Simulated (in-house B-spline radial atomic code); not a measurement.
# Mt³¹⁺: excited configurations

Wanted: excitation energies of Mt³¹⁺ as differences of total energies (ΔSCF).

The numbers are computed with in-house B-spline radial atomic code version 1 (Dirac-Hartree-Fock, average of configuration, Fermi nucleus, basis-set limit), except any that are marked as measured or tabulated.

### 1 The system

* element: meitnerium (Z = 109)
* charge: +31
* electrons: 78
* configuration: [Xe] 4f14 5d10
* Hamiltonian: Dirac-Coulomb
* nucleus: Fermi, rms radius 6.020 fm

Outer shells as boxes (Hund's rule):

[Xe] 4f14 5d10
```
[Xe] core
4f [↑↓][↑↓][↑↓][↑↓][↑↓][↑↓][↑↓]
5d [↑↓][↑↓][↑↓][↑↓][↑↓]
```

The run's settings:

```ini
Z = 109
electrons = 78.0
configuration = [Xe] 4f14 5d10
hamiltonian = dirac
method = hf
spin_polarised = False
nucleus = fermi
rms_radius = 6.019619753085271
mass_number = 277
atomic_mass = 277.153525
speed_of_light = 137.035999084
```

The reference is known from an earlier run: -43531.819428 hartree in all. Up to eight levels, counted from the top:

```csv
orbital,occupation,energy (eV),<r> (bohr)
4d5/2,6,-2289.84,0.2783
4f5/2,6,-1807.22,0.2578
4f7/2,8,-1775.76,0.2629
5s1/2,2,-1544.32,0.4684
5p1/2,2,-1435.02,0.4746
5p3/2,4,-1237.27,0.5402
5d3/2,4,-1067.88,0.5587
5d5/2,6,-1036.18,0.5769
```

### 2 Configuration [Xe] 4f13 5d10 9f1

The settings differ from step 1 so:

```diff
@@ -2,3 +2,3 @@
 electrons = 78.0
-configuration = [Xe] 4f14 5d10
+configuration = [Xe] 4f13 5d10 9f1
 hamiltonian = dirac
```

Main fields of the result record, rounded:

```text
{
  "status": "converged",
  "iterations": 9,
  "energy [hartree]": {"total": -43474.016838, "kinetic": 60338.4714358, "nuclear": -116013.849851, "coulomb": 12799.7631315, "exact_exchange": -598.401554206},
  "breit [hartree]": {"gaunt": 79.46382, "retardation": -8.105214, "frequency_dependence": -2.263468},
  "qed [hartree]": {"self_energy": 74.94958, "uehling": -25.33407, "wichmann_kroll": 1.575239},
  "recoil [hartree]": 0.0434209,
  "total_with_corrections [hartree]": -43353.6875336,
  "orbitals [hartree, bohr; first row names the columns]": [
    ["name", "occ", "eps", "<r>"],
    ["1s1/2", 2.0, -6606.6945, 0.010342],
    ["2s1/2", 2.0, -1361.3856, 0.042443],
    ["2p1/2", 2.0, -1322.7592, 0.033256],
    ["2p3/2", 4.0, -980.97852, 0.046075],
    ["3s1/2", 2.0, -391.94014, 0.11195],
    ["3p1/2", 2.0, -373.77039, 0.10388],
    ["3p3/2", 4.0, -290.92478, 0.12655],
    ["3d3/2", 4.0, -263.12655, 0.10817],
    ["3d5/2", 6.0, -248.5723, 0.11442],
    ["4s1/2", 2.0, -136.57236, 0.23927],
    ["4p1/2", 2.0, -127.84117, 0.23505],
    ["4p3/2", 4.0, -103.88022, 0.27496],
    ["4d3/2", 4.0, -90.361016, 0.26619],
    ["4d5/2", 6.0, -86.323828, 0.27697],
    ["5s1/2", 2.0, -58.330247, 0.46486],
    ["5p1/2", 2.0, -54.29471, 0.47061],
    ["5p3/2", 4.0, -46.859428, 0.53493],
    ["4f5/2", 5.5714, -68.763571, 0.2559],
    ["4f7/2", 7.4286, -67.590462, 0.26086],
    ["5d3/2", 4.0, -40.594693, 0.55182],
    ["5d5/2", 6.0, -39.392748, 0.56963],
    ["9f5/2", 0.42857, -7.6507911, 2.9614],
    ["9f7/2", 0.57143, -7.6189874, 2.9744]
  ],
  "sum_r [bohr^k]": {"-1": 1065.019, "1": 23.15661, "2": 18.4495},
  "energy_minus_base [hartree]": 57.8025896,
  "energy_minus_base_with_corrections [hartree]": 57.7949749
}
```

It took 1.1 s on 1 thread, shared host.

energy_minus_base is the energy less that of the reference run.

### 3 Configuration [Kr] 4d9 4f14 5s2 5p6 5d10 7g1

The settings differ from step 2 so:

```diff
@@ -2,3 +2,3 @@
 electrons = 78.0
-configuration = [Xe] 4f13 5d10 9f1
+configuration = [Kr] 4d9 4f14 5s2 5p6 5d10 7g1
 hamiltonian = dirac
```

From the record:

```text
{
  "status": "converged",
  "iterations": 9,
  "energy [hartree]": {"total": -43457.9785582, "kinetic": 60317.4390399, "nuclear": -115999.747184, "coulomb": 12821.6358872, "exact_exchange": -597.306301578},
  "breit [hartree]": {"gaunt": 79.35741, "retardation": -8.08844, "frequency_dependence": -2.262199},
  "qed [hartree]": {"self_energy": 74.94577, "uehling": -25.33512, "wichmann_kroll": 1.575302},
  "recoil [hartree]": 0.04341983,
  "total_with_corrections [hartree]": -43337.7424199,
  "orbitals [hartree, bohr; first row names the columns]": [
    ["name", "occ", "eps", "<r>"],
    ["1s1/2", 2.0, -6606.8325, 0.010342],
    ["2s1/2", 2.0, -1361.3973, 0.042439],
    ["2p1/2", 2.0, -1322.8124, 0.033252],
    ["2p3/2", 4.0, -980.95876, 0.046067],
    ["3s1/2", 2.0, -391.59412, 0.11193],
    ["3p1/2", 2.0, -373.45529, 0.10386],
    ["3p3/2", 4.0, -290.56142, 0.12652],
    ["3d3/2", 4.0, -262.80695, 0.10824],
    ["3d5/2", 6.0, -248.23344, 0.11451],
    ["4s1/2", 2.0, -136.13871, 0.23932],
    ["4p1/2", 2.0, -127.38082, 0.2351],
    ["4p3/2", 4.0, -103.44675, 0.27509],
    ["4d3/2", 3.6, -90.053321, 0.26749],
    ["4d5/2", 5.4, -86.024737, 0.2784],
    ["4f5/2", 6.0, -68.324511, 0.25617],
    ["4f7/2", 8.0, -67.155187, 0.26114],
    ["5s1/2", 2.0, -58.037855, 0.46515],
    ["5p1/2", 2.0, -54.00413, 0.47094],
    ["5p3/2", 4.0, -46.581399, 0.53531],
    ["5d3/2", 4.0, -40.317914, 0.55113],
    ["5d5/2", 6.0, -39.118491, 0.56884],
    ["7g7/2", 0.44444, -11.633426, 1.7366],
    ["7g9/2", 0.55556, -11.616896, 1.7396]
  ],
  "sum_r [bohr^k]": {"-1": 1064.889, "1": 21.92489, "2": 12.01172},
  "energy_minus_base [hartree]": 73.8408695,
  "energy_minus_base_with_corrections [hartree]": 73.7400886
}
```

Run time: 1 s. Hardware: 1 thread, shared host.

### 4 [Kr] 4d10 4f14 5s2 5p5 5d10 9d1

The settings differ from step 3 so:

```diff
@@ -2,3 +2,3 @@
 electrons = 78.0
-configuration = [Kr] 4d9 4f14 5s2 5p6 5d10 7g1
+configuration = [Kr] 4d10 4f14 5s2 5p5 5d10 9d1
 hamiltonian = dirac
```

From the record:

```text
{
  "status": "converged",
  "iterations": 9,
  "energy [hartree]": {"total": -43492.3959533, "kinetic": 60340.5307382, "nuclear": -116100.574682, "coulomb": 12868.1506521, "exact_exchange": -600.502661963},
  "breit [hartree]": {"gaunt": 79.39469, "retardation": -8.093314, "frequency_dependence": -2.257031},
  "qed [hartree]": {"self_energy": 74.92027, "uehling": -25.32819, "wichmann_kroll": 1.574809},
  "recoil [hartree]": 0.04343298,
  "total_with_corrections [hartree]": -43372.1412807,
  "orbitals [hartree, bohr; first row names the columns]": [
    ["name", "occ", "eps", "<r>"],
    ["1s1/2", 2.0, -6605.8088, 0.010342],
    ["2s1/2", 2.0, -1360.2797, 0.04244],
    ["2p1/2", 2.0, -1321.6962, 0.033254],
    ["2p3/2", 4.0, -979.84719, 0.046071],
    ["3s1/2", 2.0, -390.66458, 0.11196],
    ["3p1/2", 2.0, -372.50147, 0.10389],
    ["3p3/2", 4.0, -289.66621, 0.12659],
    ["3d3/2", 4.0, -261.88372, 0.10819],
    ["3d5/2", 6.0, -247.32658, 0.11446],
    ["4s1/2", 2.0, -135.60011, 0.23975],
    ["4p1/2", 2.0, -126.86356, 0.23575],
    ["4p3/2", 4.0, -103.04322, 0.27607],
    ["4d3/2", 4.0, -89.538105, 0.26709],
    ["4d5/2", 6.0, -85.535823, 0.27799],
    ["4f5/2", 6.0, -67.817351, 0.2574],
    ["4f7/2", 8.0, -66.658805, 0.26245],
    ["5s1/2", 2.0, -57.811073, 0.46664],
    ["5p1/2", 1.6667, -53.892507, 0.47257],
    ["5p3/2", 3.3333, -46.561235, 0.53709],
    ["5d3/2", 4.0, -40.27167, 0.55525],
    ["5d5/2", 6.0, -39.084274, 0.573],
    ["9d3/2", 0.4, -8.4794606, 2.7534],
    ["9d5/2", 0.6, -8.3753607, 2.7885]
  ],
  "sum_r [bohr^k]": {"-1": 1065.814, "1": 22.79421, "2": 17.01442},
  "energy_minus_base [hartree]": 39.4234743,
  "energy_minus_base_with_corrections [hartree]": 39.3412278
}
```

Run time: 1.6 s. Hardware: 1 thread, shared host.

### 5 [Xe] 4f14 5d9 7s1

The settings differ from step 4 so:

```diff
@@ -2,3 +2,3 @@
 electrons = 78.0
-configuration = [Kr] 4d10 4f14 5s2 5p5 5d10 9d1
+configuration = [Xe] 4f14 5d9 7s1
 hamiltonian = dirac
```

From the record:

```text
{
  "status": "converged",
  "iterations": 9,
  "energy [hartree]": {"total": -43512.6445671, "kinetic": 60376.6622202, "nuclear": -116200.908039, "coulomb": 12913.2216725, "exact_exchange": -601.620421248},
  "breit [hartree]": {"gaunt": 79.46738, "retardation": -8.102649, "frequency_dependence": -2.261243},
  "qed [hartree]": {"self_energy": 74.9571, "uehling": -25.33897, "wichmann_kroll": 1.575499},
  "recoil [hartree]": 0.04341601,
  "total_with_corrections [hartree]": -43392.3040391,
  "orbitals [hartree, bohr; first row names the columns]": [
    ["name", "occ", "eps", "<r>"],
    ["1s1/2", 2.0, -6605.0107, 0.010342],
    ["2s1/2", 2.0, -1359.6319, 0.042441],
    ["2p1/2", 2.0, -1321.0238, 0.033254],
    ["2p3/2", 4.0, -979.20608, 0.046071],
    ["3s1/2", 2.0, -390.06588, 0.11196],
    ["3p1/2", 2.0, -371.90053, 0.10389],
    ["3p3/2", 4.0, -289.06765, 0.12658],
    ["3d3/2", 4.0, -261.27223, 0.1082],
    ["3d5/2", 6.0, -246.71606, 0.11447],
    ["4s1/2", 2.0, -135.03215, 0.23975],
    ["4p1/2", 2.0, -126.29186, 0.2356],
    ["4p3/2", 4.0, -102.48311, 0.27581],
    ["4d3/2", 4.0, -88.951263, 0.26756],
    ["4d5/2", 6.0, -84.950095, 0.2785],
    ["5s1/2", 2.0, -57.412876, 0.46701],
    ["5p1/2", 2.0, -53.36224, 0.47314],
    ["5p3/2", 4.0, -46.032131, 0.53817],
    ["4f5/2", 6.0, -67.232465, 0.25754],
    ["4f7/2", 8.0, -66.073793, 0.26259],
    ["5d3/2", 3.6, -39.841593, 0.55557],
    ["5d5/2", 5.4, -38.664107, 0.57344],
    ["7s1/2", 1.0, -19.331549, 1.2582]
  ],
  "sum_r [bohr^k]": {"-1": 1066.735, "1": 21.2429, "2": 10.13685},
  "energy_minus_base [hartree]": 19.1748605,
  "energy_minus_base_with_corrections [hartree]": 19.1784694
}
```

It took 0.84 s on 1 thread, shared host.

### 6 Run with [Kr] 4d10 4f14 5s2 5p5 5d10 6f1

The settings differ from step 5 so:

```diff
@@ -2,3 +2,3 @@
 electrons = 78.0
-configuration = [Xe] 4f14 5d9 7s1
+configuration = [Kr] 4d10 4f14 5s2 5p5 5d10 6f1
 hamiltonian = dirac
```

From the record:

```text
{
  "status": "converged",
  "iterations": 9,
  "energy [hartree]": {"total": -43503.1981791, "kinetic": 60350.8114216, "nuclear": -116168.249484, "coulomb": 12914.9376018, "exact_exchange": -600.697718202},
  "breit [hartree]": {"gaunt": 79.39393, "retardation": -8.093442, "frequency_dependence": -2.256829},
  "qed [hartree]": {"self_energy": 74.91896, "uehling": -25.32793, "wichmann_kroll": 1.574793},
  "recoil [hartree]": 0.04343992,
  "total_with_corrections [hartree]": -43382.9452491,
  "orbitals [hartree, bohr; first row names the columns]": [
    ["name", "occ", "eps", "<r>"],
    ["1s1/2", 2.0, -6605.185, 0.010342],
    ["2s1/2", 2.0, -1359.6455, 0.04244],
    ["2p1/2", 2.0, -1321.0649, 0.033253],
    ["2p3/2", 4.0, -979.21148, 0.04607],
    ["3s1/2", 2.0, -390.02162, 0.11196],
    ["3p1/2", 2.0, -371.8589, 0.10389],
    ["3p3/2", 4.0, -289.02627, 0.12659],
    ["3d3/2", 4.0, -261.24265, 0.10819],
    ["3d5/2", 6.0, -246.68567, 0.11446],
    ["4s1/2", 2.0, -134.98401, 0.23978],
    ["4p1/2", 2.0, -126.24676, 0.23578],
    ["4p3/2", 4.0, -102.4364, 0.27614],
    ["4d3/2", 4.0, -88.929203, 0.26717],
    ["4d5/2", 6.0, -84.92938, 0.27809],
    ["4f5/2", 6.0, -67.206897, 0.2575],
    ["4f7/2", 8.0, -66.049526, 0.26256],
    ["5s1/2", 2.0, -57.249471, 0.46695],
    ["5p1/2", 1.6667, -53.333105, 0.47293],
    ["5p3/2", 3.3333, -46.017514, 0.53763],
    ["5d3/2", 4.0, -39.733237, 0.55599],
    ["5d5/2", 6.0, -38.549745, 0.57383],
    ["6f5/2", 0.42857, -19.298361, 1.0761],
    ["6f7/2", 0.57143, -19.165669, 1.0846]
  ],
  "sum_r [bohr^k]": {"-1": 1066.435, "1": 21.11445, "2": 9.756369},
  "energy_minus_base [hartree]": 28.6212485,
  "energy_minus_base_with_corrections [hartree]": 28.5372594
}
```

Run time: 1 s. Hardware: 1 thread, shared host.

### 7 The excitation energies

| net move | configuration | energy above the reference (eV) | with Breit, QED, recoil (eV) | largest <r> (bohr) |
| --- | --- | --- | --- | --- |
| 5d → 7s | [Xe] 4f14 5d9 7s1 | 521.77 | 521.87 | 1.26 |
| 5p → 6f | [Kr] 4d10 4f14 5s2 5p5 5d10 6f1 | 778.82 | 776.54 | 1.08 |
| 5p → 9d | [Kr] 4d10 4f14 5s2 5p5 5d10 9d1 | 1072.77 | 1070.53 | 2.79 |
| 4f → 9f | [Xe] 4f13 5d10 9f1 | 1572.89 | 1572.68 | 2.97 |
| 4d → 7g | [Kr] 4d9 4f14 5s2 5p6 5d10 7g1 | 2009.31 | 2006.57 | 1.74 |

Quantum defects of the promoted electron, δ = n − ζ/√(−2ε) with ζ = 32 and ε its orbital energy in hartree:

| promotion | δ |
| --- | --- |
| 5d → 7s | 1.854 |
| 5p → 6f | 0.839 |
| 5p → 9d | 1.201 |
| 4f → 9f | 0.810 |
| 4d → 7g | 0.363 |

**Reading.** The lowest of them is 5d → 7s at 521.77 eV and the highest 4d → 7g at 2009.31 eV. Koopmans' estimate of the ionisation threshold is 1036.18 eV; 3 configurations exceed it by over 2 % and could autoionise. Two partly filled shells share a symmetry and can mix in the average, which may lower the energy, for: 4f → 9f. These are averages over configurations, without correlation, not spectroscopic levels.
